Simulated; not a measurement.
Set up this calculation, as the native input.

```yaml
Task: band structure
Functional: r2SCAN
Potentials_or_basis: built-in PAW
Cutoff: "500 eV (not typed: the program's choice for these potentials)"
k_mesh: 11 × 11 × 6
Occupations: fermi-dirac, width 0.05 eV
Spin: spin-orbit coupling, no magnetisation
Path: "[[\"G\", \"M\", \"K\", \"G\", \"A\", \"L\", \"H\", \"A\"], [\"L\", \"M\"], [\"K\", \"H\"]]"
Points_for_each_segment_of_the_path: 14
```

Crystal: MoRu.

```
Ru Mo
1.0
     2.77741    0.00000    0.00000
    -1.38871    2.40531    0.00000
     0.00000    0.00000    4.46371
Ru Mo
1 1
Direct
  0.33333 0.66667 0.50000
  0.66667 0.33333 0.00000
```

The cell comes from a database or a generator and needn't be the stable form of this composition.

One way to write it, as run:

input.yaml

```yaml
crystal:
  lattice:
    - [2.777414796, 0.0, 0.0]
    - [-1.388707398, 2.4053117702, 0.0]
    - [0.0, 0.0, 4.463707]
  atoms:
    - { symbol: Ru, position: [0.3333333333, 0.6666666667, 0.5] }
    - { symbol: Mo, position: [0.6666666667, 0.3333333333, 0.0] }
hamiltonian:
  xc: r2scan
  pseudopotentials: { kind: paw_fr }
magnetization:
  noncollinear: true
  spin_orbit: true
kpoints:
  mp_grid: { grid: [11, 11, 6] }
  band_path:
    path:
      - [[0.0, 0.0, 0.0], [0.5, 0.0, 0.0], [0.3333333333, 0.3333333333, 0.0], [0.0, 0.0, 0.0], [0.0, 0.0, 0.5], [0.5, 0.0, 0.5], [0.3333333333, 0.3333333333, 0.5], [0.0, 0.0, 0.5]]
      - [[0.5, 0.0, 0.5], [0.5, 0.0, 0.0]]
      - [[0.3333333333, 0.3333333333, 0.0], [0.3333333333, 0.3333333333, 0.5]]
    npoints: 14
scf:
  occupations: { method: fermi_dirac, width: 0.05 }
  n_extra_bands: 6
output:
  forces: true
  stress: true
  eigenvalues: true
  fatbands: false
```

Potentials or basis: built-in PAW.

The run is started by

```bash
$ dft run input.yaml --threads 2 --pin off --max-ram 5632MiB --backend cpu --events-out ev --progress --plain --runs-dir out
```

Results of the run:

* Pressure: -6.9 GPa
* Band gap on the k mesh: none (metal or under the smearing width)

Caveat: the PAW data sets come from PBE, with cores solved anew for the run's functional, which leaves a small shift of forces and pressure.

Run time: 40 s on 2 threads of Arm Neoverse V1, with other jobs on the host, peak memory 0.6 GiB.
